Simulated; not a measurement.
# SnO: the cost of one run

Program: an electronic-structure code. Level of theory: DFT PBE+D3(BJ), scalar-relativistic, plane waves, PAW. These are calculated values, not measurements.

### 1 The starting structure

Symmetry: P4/nmm, No. 129, tetragonal system. The conventional cell has a = 3.802 Å, b = 3.802 Å, c = 20.307 Å, α = 90.00°, β = 90.00°, γ = 90.00°. Around Sn (site symmetry 4mm) lie 4 O at 2.22 Å. O (site symmetry -4m2) is surrounded by 4 Sn at 2.22 Å.

As a file:

```
CELL_PARAMETERS angstrom
3.80200 0.00000 0.00000
0.00000 3.80200 0.00000
0.00000 0.00000 20.30677
ATOMIC_POSITIONS crystal
Sn 0.50000 0.00000 0.44320
O 0.00000 0.00000 0.50000
O 0.50000 0.50000 0.50000
Sn 0.00000 0.50000 0.55680
```

Free-standing sheet.

### 2 Relaxing the sheet and its cell in the plane

Contents of input.yaml:

```yaml
crystal:
  lattice:
    - [3.802, 0.0, 0.0]
    - [0.0, 3.802, 0.0]
    - [0.0, 0.0, 20.3067721335]
  atoms:
    - { symbol: Sn, position: [0.5, 0.0, 0.4432019004] }
    - { symbol: O, position: [0.0, 0.0, 0.5] }
    - { symbol: O, position: [0.5, 0.5, 0.5] }
    - { symbol: Sn, position: [0.0, 0.5, 0.5567980996] }
basis:
  ecutwfc: 600.0
  fft_grid_basis: typed
kpoints:
  mp_grid: { grid: [9, 9, 1] }
hamiltonian:
  xc: pbe
  dispersion: d3bj
  pseudopotentials: { kind: paw }
scf:
  occupations: { method: gaussian, width: 0.05 }
output:
  forces: true
  eigenvalues: true
  stress: true
efield:
  axis: 3
  dipole_correction: true
  ramp_width: 0.04
relax:
  adjacent_minimum: "off"
  f_tol: 0.02
  max_steps: 60
  cell: { fix: [c, alpha, beta], stress_tol: 0.05 }
```

The run is started by

```console
> dft run input.yaml --threads 4 --pin off --max-ram 8847MiB --backend cpu --events-out ev --progress --plain --runs-dir out
```

What time and memory should one allow on 4 threads of Arm Neoverse V1, shared host?

About 33 s, with a peak of 0.78 GiB.
